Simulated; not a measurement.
# GeNHO (singlet): PBE, r2SCAN, PBE0, B3LYP, r2SCAN0, wB97M-V, B2PLYP, RKS PBE0 over vertical spin and charge gaps and displaced geometries, cc-pVDZ, part 2 of 3

Gaussian basis; cc-pVDZ, all electrons in the functionals, frozen cores in the correlation of double hybrids and RPA. The steps go on from the part before.

### 14 B3LYP, charge 0, singlet

in.yaml reads:

```yaml
crystal:
  periodic: [false, false, false]
  atoms:
    - {symbol: N, position_ang: [-0.000007, -0.160100, 2.209162]}
    - {symbol: Ge, position_ang: [0.000015, -0.147689, 0.572922]}
    - {symbol: O, position_ang: [-0.000001, -0.274884, -1.170536]}
    - {symbol: H, position_ang: [-0.000007, 0.582674, -1.611548]}
basis:
  gaussian: {orbitals: cc-pVDZ}
magnetization: {spin_polarized: true, initial_magnetization: 0}
hamiltonian: {xc: {name: B3LYP}}
```

Command:

```
> dft run in.yaml --threads 1 --pin off --events-out ev --progress --plain --max-ram 2393MiB
```

Output, shortened:

```text
Functional definition: B3LYP
  name "B3LYP"
  cite "Stephens, Devlin, Chabalowski & Frisch, J. Phys. Chem. 98, 11623 (1994) doi:10.1021/j100096a001"
  cite "Becke, Phys. Rev. A 38, 3098 (1988) doi:10.1103/PhysRevA.38.3098"
  cite "Lee, Yang & Parr, Phys. Rev. B 37, 785 (1988) doi:10.1103/PhysRevB.37.785"
  cite "Vosko, Wilk & Nusair, Can. J. Phys. 58, 1200 (1980) doi:10.1139/p80-159"
[...]
636 factors; integrals over basis functions are off by at most 1.2e-3 eV
[...]
mean field -60068.65831797 eV, -2207.4824771865 hartree, gradient 2.5e-5 eV, S^2 0.000000; 2 other end points of the search recorded, 0 dependent functions left out
reference -60068.65849404 eV, -2207.4824836568 hartree; 24, 24 occupied and 36, 36 virtual orbitals, 636 factors
Total energy: -60068.65849404 eV, -2207.4824836568 hartree
```

Wall time 3.3 s (1 thread of Arm Neoverse V1, shared host).

From the report: ⟨S²⟩ of the determinant 0.000 (pure singlet: 0.00).

### 15 B3LYP, charge 1, doublet

Edit in.yaml of step 14 so:

```diff
@@ -9,3 +9,4 @@
   gaussian: {orbitals: cc-pVDZ}
-magnetization: {spin_polarized: true, initial_magnetization: 0}
+total_charge: 1
+magnetization: {spin_polarized: true, initial_magnetization: 1}
 hamiltonian: {xc: {name: B3LYP}}
```

Launched as before.

Output, shortened:

```text
Functional definition: B3LYP
  name "B3LYP"
  cite "Stephens, Devlin, Chabalowski & Frisch, J. Phys. Chem. 98, 11623 (1994) doi:10.1021/j100096a001"
  cite "Becke, Phys. Rev. A 38, 3098 (1988) doi:10.1103/PhysRevA.38.3098"
  cite "Lee, Yang & Parr, Phys. Rev. B 37, 785 (1988) doi:10.1103/PhysRevB.37.785"
  cite "Vosko, Wilk & Nusair, Can. J. Phys. 58, 1200 (1980) doi:10.1139/p80-159"
[...]
636 factors; integrals over basis functions are off by at most 1.2e-3 eV
[...]
mean field -60059.18545441 eV, -2207.1343558717 hartree, gradient 7.8e-6 eV, S^2 0.760822; 2 other end points of the search recorded, 0 dependent functions left out
reference -60059.18562607 eV, -2207.1343621800 hartree; 24, 23 occupied and 36, 37 virtual orbitals, 636 factors
Total energy: -60059.18562607 eV, -2207.1343621800 hartree
```

It took 6.5 s on 1 thread of Arm Neoverse V1, shared host.

From the report: ⟨S²⟩ of the determinant 0.761 (pure doublet: 0.75).

From charge 0, singlet: +218.4 kcal/mol.

### 16 B3LYP, displaced geometry v1

in.yaml reads:

```yaml
crystal:
  periodic: [false, false, false]
  atoms:
    - {symbol: N, position_ang: [0.002330, -0.161945, 2.231383]}
    - {symbol: Ge, position_ang: [0.001519, -0.165676, 0.583990]}
    - {symbol: O, position_ang: [0.049467, -0.233561, -1.202081]}
    - {symbol: H, position_ang: [-0.053316, 0.561182, -1.613291]}
basis:
  gaussian: {orbitals: cc-pVDZ}
magnetization: {spin_polarized: true, initial_magnetization: 0}
hamiltonian: {xc: {name: B3LYP}}
```

Same command.

Output, shortened:

```text
Functional definition: B3LYP
  name "B3LYP"
  cite "Stephens, Devlin, Chabalowski & Frisch, J. Phys. Chem. 98, 11623 (1994) doi:10.1021/j100096a001"
  cite "Becke, Phys. Rev. A 38, 3098 (1988) doi:10.1103/PhysRevA.38.3098"
  cite "Lee, Yang & Parr, Phys. Rev. B 37, 785 (1988) doi:10.1103/PhysRevB.37.785"
  cite "Vosko, Wilk & Nusair, Can. J. Phys. 58, 1200 (1980) doi:10.1139/p80-159"
[...]
636 factors; integrals over basis functions are off by at most 1.2e-3 eV
[...]
mean field -60068.52373208 eV, -2207.4775312462 hartree, gradient 6.7e-5 eV, S^2 0.000000; 2 other end points of the search recorded, 0 dependent functions left out
reference -60068.52390826 eV, -2207.4775377206 hartree; 24, 24 occupied and 36, 36 virtual orbitals, 636 factors
Total energy: -60068.52390826 eV, -2207.4775377206 hartree
```

Run time: 3.3 s. Hardware: 1 thread of Arm Neoverse V1, shared host.

From the report: ⟨S²⟩ of the determinant 0.000 (pure singlet: 0.00).

From charge 0, singlet: +3.1 kcal/mol.

### 17 B3LYP, displaced geometry v2

in.yaml reads:

```yaml
crystal:
  periodic: [false, false, false]
  atoms:
    - {symbol: N, position_ang: [0.129199, 0.000412, 1.696625]}
    - {symbol: Ge, position_ang: [-0.035654, 0.021197, 0.071979]}
    - {symbol: O, position_ang: [0.040951, -0.138422, -1.679659]}
    - {symbol: H, position_ang: [0.124053, 0.663867, -2.102457]}
basis:
  gaussian: {orbitals: cc-pVDZ}
magnetization: {spin_polarized: true, initial_magnetization: 0}
hamiltonian: {xc: {name: B3LYP}}
```

The command is unchanged.

Output, shortened:

```text
Functional definition: B3LYP
  name "B3LYP"
  cite "Stephens, Devlin, Chabalowski & Frisch, J. Phys. Chem. 98, 11623 (1994) doi:10.1021/j100096a001"
  cite "Becke, Phys. Rev. A 38, 3098 (1988) doi:10.1103/PhysRevA.38.3098"
  cite "Lee, Yang & Parr, Phys. Rev. B 37, 785 (1988) doi:10.1103/PhysRevB.37.785"
  cite "Vosko, Wilk & Nusair, Can. J. Phys. 58, 1200 (1980) doi:10.1139/p80-159"
[...]
636 factors; integrals over basis functions are off by at most 1.2e-3 eV
[...]
mean field -60068.54567374 eV, -2207.4783375874 hartree, gradient 2.7e-5 eV, S^2 0.000000; 2 other end points of the search recorded, 0 dependent functions left out
reference -60068.54584773 eV, -2207.4783439812 hartree; 24, 24 occupied and 36, 36 virtual orbitals, 636 factors
Total energy: -60068.54584773 eV, -2207.4783439812 hartree
```

It took 3.5 s on 1 thread of Arm Neoverse V1, shared host.

From the report: ⟨S²⟩ of the determinant 0.000 (pure singlet: 0.00).

From charge 0, singlet: +2.6 kcal/mol.

### 18 r2SCAN0, charge 0, singlet

in.yaml reads:

```yaml
crystal:
  periodic: [false, false, false]
  atoms:
    - {symbol: N, position_ang: [-0.000007, -0.160100, 2.209162]}
    - {symbol: Ge, position_ang: [0.000015, -0.147689, 0.572922]}
    - {symbol: O, position_ang: [-0.000001, -0.274884, -1.170536]}
    - {symbol: H, position_ang: [-0.000007, 0.582674, -1.611548]}
basis:
  gaussian: {orbitals: cc-pVDZ}
magnetization: {spin_polarized: true, initial_magnetization: 0}
hamiltonian: {xc: {name: r2SCAN0}}
```

Same command.

Output, shortened:

```text
Functional definition: r2SCAN0
  name "r2SCAN0"
  cite "Bursch, Neugebauer, Ehlert & Grimme, J. Chem. Phys. 156, 134105 (2022) doi:10.1063/5.0086040"
  cite "Furness, Kaplan, Ning, Perdew & Sun, J. Phys. Chem. Lett. 11, 8208 (2020) doi:10.1021/acs.jpclett.0c02405"
  cite "Furness, Kaplan, Ning, Perdew & Sun, J. Phys. Chem. Lett. 11, 9248 (2020) doi:10.1021/acs.jpclett.0c03077"
  parent r2scan
[...]
636 factors; integrals over basis functions are off by at most 1.2e-3 eV
[...]
mean field -60064.01964027 eV, -2207.3120089251 hartree, gradient 1.5e-5 eV, S^2 0.000000; 3 other end points of the search recorded, 0 dependent functions left out
reference -60064.01964707 eV, -2207.3120091749 hartree; 24, 24 occupied and 36, 36 virtual orbitals, 636 factors
Total energy: -60064.01964707 eV, -2207.3120091749 hartree
```

Wall time 12 s (1 thread of Arm Neoverse V1, shared host).

From the report: ⟨S²⟩ of the determinant 0.000 (pure singlet: 0.00).

### 19 r2SCAN0, displaced geometry v2

in.yaml reads:

```yaml
crystal:
  periodic: [false, false, false]
  atoms:
    - {symbol: N, position_ang: [0.129199, 0.000412, 1.696625]}
    - {symbol: Ge, position_ang: [-0.035654, 0.021197, 0.071979]}
    - {symbol: O, position_ang: [0.040951, -0.138422, -1.679659]}
    - {symbol: H, position_ang: [0.124053, 0.663867, -2.102457]}
basis:
  gaussian: {orbitals: cc-pVDZ}
magnetization: {spin_polarized: true, initial_magnetization: 0}
hamiltonian: {xc: {name: r2SCAN0}}
```

Same command.

Output, shortened:

```text
Functional definition: r2SCAN0
  name "r2SCAN0"
  cite "Bursch, Neugebauer, Ehlert & Grimme, J. Chem. Phys. 156, 134105 (2022) doi:10.1063/5.0086040"
  cite "Furness, Kaplan, Ning, Perdew & Sun, J. Phys. Chem. Lett. 11, 8208 (2020) doi:10.1021/acs.jpclett.0c02405"
  cite "Furness, Kaplan, Ning, Perdew & Sun, J. Phys. Chem. Lett. 11, 9248 (2020) doi:10.1021/acs.jpclett.0c03077"
  parent r2scan
[...]
636 factors; integrals over basis functions are off by at most 1.2e-3 eV
[...]
mean field -60063.92177633 eV, -2207.3084124916 hartree, gradient 2.8e-6 eV, S^2 0.000000; 3 other end points of the search recorded, 0 dependent functions left out
reference -60063.92178315 eV, -2207.3084127422 hartree; 24, 24 occupied and 36, 36 virtual orbitals, 636 factors
Total energy: -60063.92178315 eV, -2207.3084127422 hartree
```

Wall time 12 s (1 thread of Arm Neoverse V1, shared host).

From the report: ⟨S²⟩ of the determinant 0.000 (pure singlet: 0.00).

From charge 0, singlet: +2.3 kcal/mol.

### 20 wB97M-V, charge 0, singlet

in.yaml reads:

```yaml
crystal:
  periodic: [false, false, false]
  atoms:
    - {symbol: N, position_ang: [-0.000007, -0.160100, 2.209162]}
    - {symbol: Ge, position_ang: [0.000015, -0.147689, 0.572922]}
    - {symbol: O, position_ang: [-0.000001, -0.274884, -1.170536]}
    - {symbol: H, position_ang: [-0.000007, 0.582674, -1.611548]}
basis:
  gaussian: {orbitals: cc-pVDZ}
magnetization: {spin_polarized: true, initial_magnetization: 0}
hamiltonian: {xc: {name: wB97M-V}}
output: {orbitals: {seedname: orbitals}}
```

The command is unchanged.

Output, shortened:

```text
Functional definition: wB97M-V
  name "wB97M-V"
  cite "Mardirossian & Head-Gordon, J. Chem. Phys. 144, 214110 (2016) doi:10.1063/1.4952647"
  cite "Becke, J. Chem. Phys. 107, 8554 (1997) doi:10.1063/1.475007"
  cite "Vydrov & Van Voorhis, J. Chem. Phys. 133, 244103 (2010) doi:10.1063/1.3521275"
  # Of w^i u^j: cxij and so on, Table III.
[...]
  gx(w, u) = 1 - cx + cx01*u + cx10*w
[...]
636 factors; integrals over basis functions are off by at most 1.2e-3 eV
154 factors; integrals over basis functions are off by at most 4.4e-6 eV
[...]
mean field -60063.19646908 eV, -2207.2817579421 hartree, gradient 2.6e-5 eV, S^2 0.000000; 3 other end points of the search recorded, 0 dependent functions left out
reference -60063.19650022 eV, -2207.2817590862 hartree; 24, 24 occupied and 36, 36 virtual orbitals, 636 factors
Total energy: -60063.19650022 eV, -2207.2817590862 hartree
```

Wall time 15 s (1 thread of Arm Neoverse V1, shared host).

From the report: ⟨S²⟩ of the determinant 0.000 (pure singlet: 0.00).

### 21 wB97M-V, charge 1, doublet

Edit in.yaml of step 20 so:

```diff
@@ -9,4 +9,5 @@
   gaussian: {orbitals: cc-pVDZ}
-magnetization: {spin_polarized: true, initial_magnetization: 0}
+total_charge: 1
+magnetization: {spin_polarized: true, initial_magnetization: 1}
 hamiltonian: {xc: {name: wB97M-V}}
-output: {orbitals: {seedname: orbitals}}
+output: {forces: true, orbitals: {seedname: orbitals}}
```

Same command.

Output:

```text
Functional definition: wB97M-V
  name "wB97M-V"
  cite "Mardirossian & Head-Gordon, J. Chem. Phys. 144, 214110 (2016) doi:10.1063/1.4952647"
  cite "Becke, J. Chem. Phys. 107, 8554 (1997) doi:10.1063/1.475007"
  cite "Vydrov & Van Voorhis, J. Chem. Phys. 133, 244103 (2010) doi:10.1063/1.3521275"
  # Of w^i u^j: cxij and so on, Table III.
  parameter omega = 0.3/bohr
  parameter cx = 0.15
  parameter cx01 = 1.007
  parameter cx10 = 0.259
  parameter css00 = 0.443
  parameter css04 = -1.437
  parameter css10 = -4.535
  parameter css20 = -3.390
  parameter css43 = 4.278
  parameter cos00 = 1.000
  parameter cos10 = 1.358
  parameter cos20 = 2.924
  parameter cos21 = -8.812
  parameter cos60 = -1.390
  parameter cos61 = 9.142
  parameter b = 6.0
  parameter c = 0.01
  gx(w, u) = 1 - cx + cx01*u + cx10*w
  gss(w, u) = css00 + css04*u^4 + css10*w + css20*w^2 + css43*w^4*u^3
  gos(w, u) = cos00 + cos10*w + (cos20 + cos21*u)*w^2 + (cos60 + cos61*u)*w^6
  exchange = spin_sum(e_x_unif_sr(omega)*gx(b97_w, b97_u_x)) + cx*exact_x_sr(omega) + exact_x_lr(omega)
  correlation = spin_sum(e_c_pw_mod_same_spin*gss(b97_w, b97_u_same))
      + integral(e_c_pw_mod_opposite_spin*gos(b97_w_opposite, b97_u_opposite)) + vv10(b, c)
636 factors; integrals over basis functions are off by at most 1.2e-3 eV
154 factors; integrals over basis functions are off by at most 4.4e-6 eV
mean field evaluation 1: about -60041.4840 eV, gradient 5.5e1 eV
mean field evaluation 2: about -60030.2520 eV, gradient 7.6e1 eV
mean field evaluation 4: about -60053.6741 eV, gradient 5.0e0 eV
mean field evaluation 8: about -60053.8289 eV, gradient 2.8e-1 eV
mean field evaluation 16: about -60053.8336 eV, gradient 5.2e-3 eV
mean field evaluation 32: about -60053.8336 eV, gradient 8.3e-5 eV
mean field -60053.83358195 eV, -2206.9376781862 hartree, gradient 4.3e-6 eV, S^2 0.766437; 2 other end points of the search recorded, 0 dependent functions left out
the calculation of the forces begins
reference -60053.83361268 eV, -2206.9376793155 hartree; 24, 23 occupied and 36, 37 virtual orbitals, 636 factors
Total energy: -60053.83361268 eV, -2206.9376793155 hartree
Atom 0 at    -0.000007    -0.160100     2.209162 Å, force    -0.000034    -0.046540     3.748561 eV/Å
Atom 1 at     0.000015    -0.147689     0.572922 Å, force     0.000007    -0.095744    -5.033796 eV/Å
Atom 2 at    -0.000001    -0.274884    -1.170536 Å, force     0.000031    -0.642100     1.821805 eV/Å
Atom 3 at    -0.000007     0.582674    -1.611548 Å, force    -0.000004     0.784384    -0.536570 eV/Å
Dipole moment:     0.000010     0.328227    -0.459817 e Å
```

Run time: 31 s. Hardware: 1 thread of Arm Neoverse V1, shared host; peak memory 0.25 GiB.

From the report: ⟨S²⟩ of the determinant 0.766 (pure doublet: 0.75).

From charge 0, singlet: +215.9 kcal/mol.

### 22 wB97M-V, displaced geometry v1

in.yaml reads:

```yaml
crystal:
  periodic: [false, false, false]
  atoms:
    - {symbol: N, position_ang: [0.002330, -0.161945, 2.231383]}
    - {symbol: Ge, position_ang: [0.001519, -0.165676, 0.583990]}
    - {symbol: O, position_ang: [0.049467, -0.233561, -1.202081]}
    - {symbol: H, position_ang: [-0.053316, 0.561182, -1.613291]}
basis:
  gaussian: {orbitals: cc-pVDZ}
magnetization: {spin_polarized: true, initial_magnetization: 0}
hamiltonian: {xc: {name: wB97M-V}}
output: {orbitals: {seedname: orbitals}}
```

Same command.

Output, shortened:

```text
Functional definition: wB97M-V
  name "wB97M-V"
  cite "Mardirossian & Head-Gordon, J. Chem. Phys. 144, 214110 (2016) doi:10.1063/1.4952647"
  cite "Becke, J. Chem. Phys. 107, 8554 (1997) doi:10.1063/1.475007"
  cite "Vydrov & Van Voorhis, J. Chem. Phys. 133, 244103 (2010) doi:10.1063/1.3521275"
  # Of w^i u^j: cxij and so on, Table III.
[...]
  gx(w, u) = 1 - cx + cx01*u + cx10*w
[...]
636 factors; integrals over basis functions are off by at most 1.2e-3 eV
154 factors; integrals over basis functions are off by at most 4.5e-6 eV
[...]
mean field -60063.04162618 eV, -2207.2760675702 hartree, gradient 3.0e-5 eV, S^2 0.000000; 2 other end points of the search recorded, 0 dependent functions left out
reference -60063.04165718 eV, -2207.2760687094 hartree; 24, 24 occupied and 36, 36 virtual orbitals, 636 factors
Total energy: -60063.04165718 eV, -2207.2760687094 hartree
```

It took 14 s on 1 thread of Arm Neoverse V1, shared host; peak memory 0.25 GiB.

From the report: ⟨S²⟩ of the determinant 0.000 (pure singlet: 0.00).

From charge 0, singlet: +3.6 kcal/mol.

### 23 wB97M-V, displaced geometry v2

in.yaml reads:

```yaml
crystal:
  periodic: [false, false, false]
  atoms:
    - {symbol: N, position_ang: [0.129199, 0.000412, 1.696625]}
    - {symbol: Ge, position_ang: [-0.035654, 0.021197, 0.071979]}
    - {symbol: O, position_ang: [0.040951, -0.138422, -1.679659]}
    - {symbol: H, position_ang: [0.124053, 0.663867, -2.102457]}
basis:
  gaussian: {orbitals: cc-pVDZ}
magnetization: {spin_polarized: true, initial_magnetization: 0}
hamiltonian: {xc: {name: wB97M-V}}
output: {orbitals: {seedname: orbitals}}
```

Launched as before.

Output, shortened:

```text
Functional definition: wB97M-V
  name "wB97M-V"
  cite "Mardirossian & Head-Gordon, J. Chem. Phys. 144, 214110 (2016) doi:10.1063/1.4952647"
  cite "Becke, J. Chem. Phys. 107, 8554 (1997) doi:10.1063/1.475007"
  cite "Vydrov & Van Voorhis, J. Chem. Phys. 133, 244103 (2010) doi:10.1063/1.3521275"
  # Of w^i u^j: cxij and so on, Table III.
[...]
  gx(w, u) = 1 - cx + cx01*u + cx10*w
[...]
636 factors; integrals over basis functions are off by at most 1.2e-3 eV
155 factors; integrals over basis functions are off by at most 4.2e-6 eV
[...]
mean field -60063.08556983 eV, -2207.2776824697 hartree, gradient 4.1e-5 eV, S^2 0.000000; 2 other end points of the search recorded, 0 dependent functions left out
reference -60063.08560080 eV, -2207.2776836076 hartree; 24, 24 occupied and 36, 36 virtual orbitals, 636 factors
Total energy: -60063.08560080 eV, -2207.2776836076 hartree
```

Run time: 15 s. Hardware: 1 thread of Arm Neoverse V1, shared host.

From the report: ⟨S²⟩ of the determinant 0.000 (pure singlet: 0.00).

From charge 0, singlet: +2.6 kcal/mol.

### 24 B2PLYP, charge 0, singlet

in.yaml reads:

```yaml
crystal:
  periodic: [false, false, false]
  atoms:
    - {symbol: N, position_ang: [-0.000007, -0.160100, 2.209162]}
    - {symbol: Ge, position_ang: [0.000015, -0.147689, 0.572922]}
    - {symbol: O, position_ang: [-0.000001, -0.274884, -1.170536]}
    - {symbol: H, position_ang: [-0.000007, 0.582674, -1.611548]}
basis:
  gaussian: {orbitals: cc-pVDZ}
magnetization: {spin_polarized: true, initial_magnetization: 0}
hamiltonian: {xc: {name: B2PLYP}}
correlation: {electrons: outside_noble_gas}
```

Same command.

Output, shortened:

```text
Functional definition: B2PLYP
  name "B2PLYP"
  cite "Grimme, J. Chem. Phys. 124, 034108 (2006) doi:10.1063/1.2148954"
  cite "Becke, Phys. Rev. A 38, 3098 (1988) doi:10.1103/PhysRevA.38.3098"
  cite "Lee, Yang & Parr, Phys. Rev. B 37, 785 (1988) doi:10.1103/PhysRevB.37.785"
[...]
636 factors; integrals over basis functions are off by at most 1.2e-3 eV
[...]
mean field -60048.73920516 eV, -2206.7504632925 hartree, gradient 3.1e-6 eV, S^2 0.000000; 8 other end points of the search recorded, 0 dependent functions left out
16 core orbitals not correlated: weight in the atoms' cores, before any rotation towards them, 0.977 or more for the frozen orbitals, at most 0.015 for the correlated occupied ones
reference -60048.73931711 eV, -2206.7504674064 hartree; 8, 8 occupied and 36, 36 virtual orbitals, 636 factors
second order -17.63623649 eV of doubles, -0.00000000 eV of singles
Total energy: -60053.50110096 eV, -2206.9254597353 hartree
```

Run time: 21 s. Hardware: 1 thread of Arm Neoverse V1, shared host.

From the report: ⟨S²⟩ of the determinant 0.000 (pure singlet: 0.00).

### 25 B2PLYP, charge 1, doublet

Edit in.yaml of step 24 so:

```diff
@@ -9,3 +9,4 @@
   gaussian: {orbitals: cc-pVDZ}
-magnetization: {spin_polarized: true, initial_magnetization: 0}
+total_charge: 1
+magnetization: {spin_polarized: true, initial_magnetization: 1}
 hamiltonian: {xc: {name: B2PLYP}}
```

Same command.

Output, shortened:

```text
Functional definition: B2PLYP
  name "B2PLYP"
  cite "Grimme, J. Chem. Phys. 124, 034108 (2006) doi:10.1063/1.2148954"
  cite "Becke, Phys. Rev. A 38, 3098 (1988) doi:10.1103/PhysRevA.38.3098"
  cite "Lee, Yang & Parr, Phys. Rev. B 37, 785 (1988) doi:10.1103/PhysRevB.37.785"
[...]
636 factors; integrals over basis functions are off by at most 1.2e-3 eV
[...]
mean field -60039.93984424 eV, -2206.4270927430 hartree, gradient 8.6e-6 eV, S^2 0.782543; 4 other end points of the search recorded, 0 dependent functions left out
16 core orbitals not correlated: weight in the atoms' cores, before any rotation towards them, 0.983 or more for the frozen orbitals, at most 0.009 for the correlated occupied ones
reference -60039.93995262 eV, -2206.4270967258 hartree; 8, 7 occupied and 36, 37 virtual orbitals, 636 factors
second order -14.38473328 eV of doubles, -0.00000000 eV of singles
Total energy: -60043.82383061 eV, -2206.5698266092 hartree
```

Run time: 9.5 s. Hardware: 1 thread of Arm Neoverse V1, shared host.

From the report: ⟨S²⟩ of the determinant 0.783 (pure doublet: 0.75).

From charge 0, singlet: +223.2 kcal/mol.

### 26 B2PLYP, displaced geometry v1

in.yaml reads:

```yaml
crystal:
  periodic: [false, false, false]
  atoms:
    - {symbol: N, position_ang: [0.002330, -0.161945, 2.231383]}
    - {symbol: Ge, position_ang: [0.001519, -0.165676, 0.583990]}
    - {symbol: O, position_ang: [0.049467, -0.233561, -1.202081]}
    - {symbol: H, position_ang: [-0.053316, 0.561182, -1.613291]}
basis:
  gaussian: {orbitals: cc-pVDZ}
magnetization: {spin_polarized: true, initial_magnetization: 0}
hamiltonian: {xc: {name: B2PLYP}}
correlation: {electrons: outside_noble_gas}
```

Launched as before.

Output, shortened:

```text
Functional definition: B2PLYP
  name "B2PLYP"
  cite "Grimme, J. Chem. Phys. 124, 034108 (2006) doi:10.1063/1.2148954"
  cite "Becke, Phys. Rev. A 38, 3098 (1988) doi:10.1103/PhysRevA.38.3098"
  cite "Lee, Yang & Parr, Phys. Rev. B 37, 785 (1988) doi:10.1103/PhysRevB.37.785"
[...]
636 factors; integrals over basis functions are off by at most 1.2e-3 eV
[...]
mean field -60048.61015642 eV, -2206.7457208386 hartree, gradient 2.5e-6 eV, S^2 0.016927; 9 other end points of the search recorded, 0 dependent functions left out
16 core orbitals not correlated: weight in the atoms' cores, before any rotation towards them, 0.981 or more for the frozen orbitals, at most 0.012 for the correlated occupied ones
reference -60048.61026879 eV, -2206.7457249682 hartree; 8, 8 occupied and 36, 36 virtual orbitals, 636 factors
second order -17.60421408 eV of doubles, -0.00000000 eV of singles
Total energy: -60053.36340660 eV, -2206.9203995607 hartree
```

Run time: 20 s. Hardware: 1 thread of Arm Neoverse V1, shared host.

From the report: ⟨S²⟩ of the determinant 0.017 (pure singlet: 0.00).

From charge 0, singlet: +3.2 kcal/mol.

[end of part 2 of 3]
